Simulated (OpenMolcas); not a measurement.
**Eu²⁺ among point charges: CASSCF levels and susceptibility**

How does a field of 12 point charges split the states of Eu²⁺, and what χT follows?

The numbers are computed with OpenMolcas 26.06 (state-averaged CASSCF, spin-orbit coupling by RASSI with atomic mean-field integrals), except any that are marked as measured or tabulated.

## Step 1: Starting point

* Species: Eu²⁺ (europium, Z = 63, 61 electrons)
* Basis: ANO-RCC-VDZP [7s6p4d2f1g], 68 functions
* Scalar Hamiltonian: DKH2, point nucleus
* Inactive shells: 1s 2s 2p 3s 3p 3d 4s 4p 4d 5s 5p
* Active space: 7 electrons in 7 orbitals (4f)
* Some configurations of this space: 4f⁷
* Orbitals: optimised for the highest spin of each parity, averaged over all roots

The outer shells:

4f7
```
4f [↑ ][↑ ][↑ ][↑ ][↑ ][↑ ][↑ ]
```

The ion sits among 12 point charges of -1 e arranged as a cuboctahedron (Oh), 2.66 Å from the ion.

The work runs as a chain of OpenMolcas steps in one folder; each step below is one input file. Labels, J, g values, rates, χT and fits are worked out afterwards by a script from the matrices that RASSI stores. The input lists half of the charges; inversion (Group=XYZ) makes the rest.

## Step 2: Basis and integrals

Contents of a.inp:

```
&GATEWAY
Coord
1

Eu 0.0 0.0 0.0
Basis=ANO-RCC-VDZP
Group=XYZ
NoMove
AngMom=0.0 0.0 0.0
AMFI
XField
6 Angstrom 0
1.880904 1.880904 0.000000 -1.000000
1.880904 -1.880904 0.000000 -1.000000
0.000000 1.880904 1.880904 -1.000000
0.000000 1.880904 -1.880904 -1.000000
1.880904 0.000000 1.880904 -1.000000
1.880904 0.000000 -1.880904 -1.000000
&SEWARD
```

The run is started by

```sh
$ OMP_NUM_THREADS=1 MOLCAS_MEM=2252 MOLCAS_PROJECT=a pymolcas a.inp > a.log
```

The log of the run:

```text
Basis set label: EU.ANO-RCC...7S6P4D2F1G.

      Electronic valence basis set:
      ------------------
      Associated Effective Charge  63.000000 au
      Associated Actual Charge     63.000000 au
      Nuclear Model: Point charge

      Shell  nPrim  nBasis  Cartesian Spherical Contaminant
         s      25       7        X
         p      22       6        X
         d      15       4                 X
         f      11       2                 X
         g       4       1                 X
                  Relativistic Douglas-Kroll-Hess integrals:
                    - DKH order of Hamiltonian: 2
                    - DKH order of Properties : 0
                  Atomic mean-field integrals
```

## Step 3: Reference wave functions, octets of odd parity, 1 root

Contents of a.inp:

```
&RASSCF
FileOrb=start.orb
Symmetry=2
Spin=8
nActEl=7 0 0
Inactive=15 12
Ras2=0 7
CIRoot=1 1 1
SDav=1
CIMx=300
Iter=120 100
PrWF=0.3
OrbListing=Nothing
MaxOrb=0
>>> COPY $Project.JobIph JOB001
```

start.orb holds the contracted functions of the basis, ordered by shell, or the orbitals of the step before.

The log of the run, shortened:

```text
[...]
      Number of active orbitals                  7
[...]
      Spin quantum number                      3.5
[...]
      Active orbitals                            0   7
[...]
      Number of CSFs                             1
      Number of root(s) required                 1
[...]
      Convergence after  9 iterations
[...]
      Natural orbitals and occupation numbers for root  1
      sym 2:   1.000000   1.000000   1.000000   1.000000   1.000000   1.000000   1.000000
::    RASSCF root number  1 Total energy: -10839.14646500
```

## Step 4: Reference wave functions, sextets of odd parity, 48 roots

Contents of a.inp:

```
&RASSCF
FileOrb=start.orb
Symmetry=2
Spin=6
nActEl=7 0 0
Inactive=15 12
Ras2=0 7
CIRoot=48 48 1
SDav=48
CIMx=300
Iter=120 100
PrWF=0.3
OrbListing=Nothing
MaxOrb=0
CIOnly
>>> COPY $Project.JobIph JOB002
```

The log of the run, shortened:

```text
[...]
      Number of active orbitals                  7
[...]
      Spin quantum number                      2.5
[...]
      Active orbitals                            0   7
[...]
      Number of CSFs                            48
      Number of root(s) required                48
[...]
      Natural orbitals and occupation numbers for root  1
      sym 2:   1.000001   1.018388   0.981610   1.015478   0.984523   0.984493   1.015507
      Natural orbitals and occupation numbers for root  2
      sym 2:   1.009992   1.023816   0.984557   1.015389   0.989984   0.975911   1.000351
      Natural orbitals and occupation numbers for root  3
      sym 2:   0.984555   1.023808   1.009996   1.000350   1.015393   0.975918   0.989980
::    RASSCF root number  1 Total energy: -10838.97686281
::    RASSCF root number  2 Total energy: -10838.97686281
::    RASSCF root number  3 Total energy: -10838.97686281
[...]
::    RASSCF root number 27 Total energy: -10838.87182873
::    RASSCF root number 28 Total energy: -10838.87182873
::    RASSCF root number 29 Total energy: -10838.87182873
::    RASSCF root number 30 Total energy: -10838.87181719
```

CIOnly: the orbitals of an earlier block are kept, and only the CI is solved.

## Step 5: State interaction with spin-orbit coupling

Contents of a.inp:

```
&RASSI
NrOfJobIphs=2 1 21
1
1 2 3 4 5 6 7 8 9 10 11 12 13 14 15 16 17 18 19 20 21
IphNames
JOB001
JOB002
EJob
SpinOrbit
DIPRint=1.0
SOCoupling=1000.0
Subsets=2
Property=9
'ANGMOM' 1 'ANGMOM' 2 'ANGMOM' 3 'MLTPL  1' 1 'MLTPL  1' 2 'MLTPL  1' 3
'AMFI' 1 'AMFI' 2 'AMFI' 3
SOProperty=3
'ANGMOM' 1 'ANGMOM' 2 'ANGMOM' 3
```

The log of the run:

```text
SPIN-FREE ENERGIES:
  (Shifted by EMIN (a.u.) =     -10839.1464650016)

 SF State       Relative EMIN(au)   Rel lowest level(eV)    D:o, cm**(-1)      L_eff

     1             0.0000000000        0.0000000000              0.0000         0.0
     2             0.1696021912        4.6151107341          37223.3784         1.0
     3             0.1696021912        4.6151107341          37223.3784         1.0
     4             0.1696021912        4.6151107341          37223.3784         1.0
     5             0.1813975361        4.9360784190          39812.1574         6.0
     6             0.1813975361        4.9360784190          39812.1574         6.0
     7             0.1814024423        4.9362119239          39813.2342         6.0
     8             0.1814024423        4.9362119239          39813.2342         6.0
     9             0.1814024423        4.9362119239          39813.2342         6.0
    10             0.1814263234        4.9368617612          39818.4754         6.0
    11             0.1814670623        4.9379703233          39827.4166         6.0
    12             0.1814670623        4.9379703233          39827.4166         6.0
    13             0.1814670623        4.9379703233          39827.4166         6.0
    14             0.1814917234        4.9386413852          39832.8291         6.0
    15             0.1814917234        4.9386413852          39832.8291         6.0
    16             0.1814917234        4.9386413852          39832.8291         6.0
    17             0.1814960483        4.9387590733          39833.7783         6.0
    18             0.2035997858        5.5402324111          44684.9879         2.0
    19             0.2035997858        5.5402324111          44684.9879         2.0
    20             0.2036616224        5.5419150700          44698.5595         2.0
    21             0.2036616224        5.5419150700          44698.5595         2.0
    22             0.2036616224        5.5419150700          44698.5595         2.0
     Dipole printing threshold changed to   1.00000000E+00
Eigenvalues of complex Hamiltonian:
   -----------------------------------
  (Shifted by EMIN (a.u.) =     -10839.1464650016)

 SO State       Relative EMIN(au)   Rel lowest level(eV)    D:o, cm**(-1)     J-value

     1            -0.0028800546        0.0000000000              0.0000         2.8
     2            -0.0028800546        0.0000000000              0.0000         2.8
     3            -0.0028800536        0.0000000264              0.0002         2.6
     4            -0.0028800536        0.0000000264              0.0002         2.9
     5            -0.0028800536        0.0000000264              0.0002         2.8
     6            -0.0028800536        0.0000000264              0.0002         2.8
     7            -0.0028800531        0.0000000423              0.0003         2.8
     8            -0.0028800531        0.0000000423              0.0003         2.8
     9             0.1659949171        4.5953220814          37063.7722         1.5
    10             0.1659949171        4.5953220815          37063.7722         2.3
    11             0.1659949171        4.5953220814          37063.7722         1.5
    12             0.1659949171        4.5953220815          37063.7722         2.3
    13             0.1660051337        4.5956000910          37066.0145         2.0
    14             0.1660051337        4.5956000910          37066.0145         2.0
    15             0.1677422402        4.6428691667          37447.2653         1.4
    16             0.1677422402        4.6428691667          37447.2653         0.9
    17             0.1677422402        4.6428691667          37447.2653         1.4
    18             0.1677422402        4.6428691667          37447.2653         0.9
    19             0.1684683799        4.6626284335          37606.6345         2.8
    20             0.1684683799        4.6626284335          37606.6345         2.8
    21             0.1684698652        4.6626688513          37606.9605         2.6
    22             0.1684698652        4.6626688513          37606.9605         3.0
    23             0.1684698652        4.6626688513          37606.9605         3.0
    24             0.1684698652        4.6626688513          37606.9605         2.6
    25             0.1684707248        4.6626922419          37607.1491         2.8
    26             0.1684707248        4.6626922419          37607.1491         2.8
    27             0.1813727285        5.0137736487          40438.8117         3.1
    28             0.1813727285        5.0137736487          40438.8117         3.1
    29             0.1813765168        5.0138767331          40439.6431         3.9
    30             0.1813765168        5.0138767331          40439.6431         4.0
    31             0.1813765168        5.0138767331          40439.6431         4.0
    32             0.1813765168        5.0138767331          40439.6431         3.9
    33             0.1813804557        5.0139839167          40440.5076         4.9
    34             0.1813804557        5.0139839167          40440.5076         4.9
    35             0.1813855956        5.0141237783          40441.6356         4.5
    36             0.1813855956        5.0141237783          40441.6356         5.3
    37             0.1813855956        5.0141237783          40441.6356         5.3
    38             0.1813855956        5.0141237783          40441.6356         4.5
    39             0.1813934577        5.0143377174          40443.3612         6.0
    40             0.1813934577        5.0143377174          40443.3612         6.0
    41             0.1813954513        5.0143919660          40443.7987         4.8
Weights of the five most important spin-orbit-free states for each spin-orbit state.

 SO State  Total energy (au)           Spin-free states, spin, and weights
 -------------------------------------------------------------------------------------------------------
    1        -0.002880       1 3.5  0.9835    4 2.5  0.0055    2 2.5  0.0055    3 2.5  0.0055   19 2.5  0.0000
    2        -0.002880       1 3.5  0.9835    3 2.5  0.0055    4 2.5  0.0055    2 2.5  0.0055   18 2.5  0.0000
    3        -0.002880       1 3.5  0.9835    3 2.5  0.0062    2 2.5  0.0061    4 2.5  0.0042   22 2.5  0.0000
    4        -0.002880       1 3.5  0.9835    4 2.5  0.0062    2 2.5  0.0052    3 2.5  0.0051   21 2.5  0.0000
    5        -0.002880       1 3.5  0.9835    2 2.5  0.0060    4 2.5  0.0055    3 2.5  0.0050   22 2.5  0.0000
    6        -0.002880       1 3.5  0.9835    4 2.5  0.0061    3 2.5  0.0056    2 2.5  0.0048   20 2.5  0.0000
    7        -0.002880       1 3.5  0.9835    2 2.5  0.0055    3 2.5  0.0055    4 2.5  0.0055   20 2.5  0.0000
    8        -0.002880       1 3.5  0.9835    3 2.5  0.0055    4 2.5  0.0055    2 2.5  0.0055   21 2.5  0.0000
    9         0.165995       4 2.5  0.4895    2 2.5  0.3645    3 2.5  0.0584   19 2.5  0.0238   18 2.5  0.0226
   10         0.165995       3 2.5  0.5499    2 2.5  0.2437    4 2.5  0.1188   18 2.5  0.0238   19 2.5  0.0226
   11         0.165995       4 2.5  0.4895    2 2.5  0.3646    3 2.5  0.0584   19 2.5  0.0238   18 2.5  0.0226
   12         0.165995       3 2.5  0.5499    2 2.5  0.2438    4 2.5  0.1187   18 2.5  0.0238   19 2.5  0.0226
```

Time for these steps: 57 s (1 thread, shared host).

States without spin-orbit coupling:

| state | degeneracy | E (cm-1) | free-ion L (%) |
| --- | --- | --- | --- |
| 8A1 | 1 | 0 | S (100) |
| 6T1 | 3 | 37223 | P (100) |
| 6E | 2 | 39812 | I (100) |
| 6T2 | 3 | 39813 | I (100) |
| 6A2 | 1 | 39818 | I (100) |
| 6T2 | 3 | 39827 | I (100) |
| 6T1 | 3 | 39833 | I (100) |
| 6A1 | 1 | 39834 | I (100) |
| 6E | 2 | 44685 | D (100) |
| 6T2 | 3 | 44699 | D (100) |

With spin-orbit coupling:

```
E (cm-1)  Degeneracy  Label  2S+1     J  abs mJ (%)               g
     0.0           8            8  3.50    7/2 (25)                
   37064           4     Γ8     6  2.50    1/2 (50)                
   37066           2     Γ7     6  2.50    3/2 (83)  3.11 3.11 3.11
   37447           4     Γ8     6  1.51    3/2 (50)                
   37607           2     Γ7     6  3.50    5/2 (75)  5.12 5.12 5.12
   37607           4     Γ8     6  3.50    3/2 (37)                
   37607           2     Γ6     6  3.50    1/2 (58)  3.98 3.98 3.98
   40439           2     Γ6     6  3.92    1/2 (58)  2.07 2.07 2.07
   40440           4     Γ8     6  4.94    3/2 (34)                
   40441           2     Γ7     6  6.10    3/2 (51)  3.85 3.85 3.85
   40442           4     Γ8     6  6.15    1/2 (34)                
   40443           2     Γ6     6  7.48    1/2 (50)  5.18 5.18 5.18
   40444           4     Γ8     6  7.15    3/2 (27)                
   40444           2     Γ7     6  6.77    5/2 (43)  5.90 5.90 5.90
   40446           2     Γ6     6  8.47    1/2 (50)  7.08 7.08 7.08
   40446           4     Γ8     6  8.47   17/2 (32)                
   40451           4     Γ8     6  6.69    7/2 (22)                
   40451           2     Γ6     6  4.64    1/2 (48)  0.93 0.93 0.93
   40451           4     Γ8     6  4.65    3/2 (23)                
   40455           4     Γ8     6  7.99   15/2 (26)                
   40459           2     Γ6     6  8.37    7/2 (46)  6.68 6.68 6.68
   40460           4     Γ8     6  7.98    9/2 (33)                
   40461           2     Γ7     6  6.99    3/2 (33)  5.21 5.21 5.21
   40462           4     Γ8     6  6.74   11/2 (26)
```

Principal g values are given for doublets only; a zero marks a field direction without first-order Zeeman splitting.

Powder χT (cm³ K/mol): 7.86 at 2 K, 7.86 at 5 K, 7.86 at 10 K, 7.86 at 20 K, 7.86 at 50 K, 7.86 at 100 K, 7.86 at 150 K, 7.86 at 200 K, 7.86 at 250 K, 7.86 at 300 K.

Orbitals of the lowest block (energies include the constant potential of the surroundings):

| shell | space | energy (hartree) | mean occupation | ⟨r²⟩ (bohr²) |
| --- | --- | --- | --- | --- |
| 1s | inactive | -1787.7361 | 2.000 | 0.000645 |
| 2s | inactive | -296.4208 | 2.000 | 0.0106 |
| 2p | inactive | -264.2474 | 6.000 | 0.00853 |
| 3s | inactive | -65.5400 | 2.000 | 0.0706 |
| 3p | inactive | -55.2534 | 6.000 | 0.0707 |
| 3d | inactive | -41.2264 | 10.000 | 0.0598 |
| 4s | inactive | -12.2780 | 2.000 | 0.363 |
| 4p | inactive | -8.7867 | 6.000 | 0.409 |
| 4d | inactive | -3.7510 | 10.000 | 0.502 |
| 4f | RAS2 |  | 7.000 | 1.02 |
| 5s | inactive | -0.0960 | 2.000 | 2.25 |
| 5p | inactive | 0.8274 | 6.000 | 3.06 |

## Step 6: Summary of results

| quantity | value |
| --- | --- |
| method | CASSCF |
| spin-free ground state | 8A1, 1-fold in its orbital part |
| lowest level | 8-fold |
| next level | 37063.8 cm⁻¹ |
| χT at 300 K | 7.86 cm³ K/mol |
| effective moment at 300 K | 7.93 μB |

**Reading.** The spin-free ground state (8A1) comes to 100 % from free-ion S terms and keeps the highest spin of the shell. The sextets rest on orbitals optimised for another spin in at least one step, which raises them against the optimised states. Not all states of the active space went into the spin-orbit step. Terms of lower spin are left out of the spin-orbit mixing, so the small splitting that they give the half-filled shell's ground term is missing or unsound. High states of lower spin are left out of the spin-orbit mixing, and CASSCF puts spin-flip levels too high. Point charges carry no covalency, so the field is a model and not that of real ligands.

Cost: the OpenMolcas run behind this took 57 s on one thread (processor not recorded).
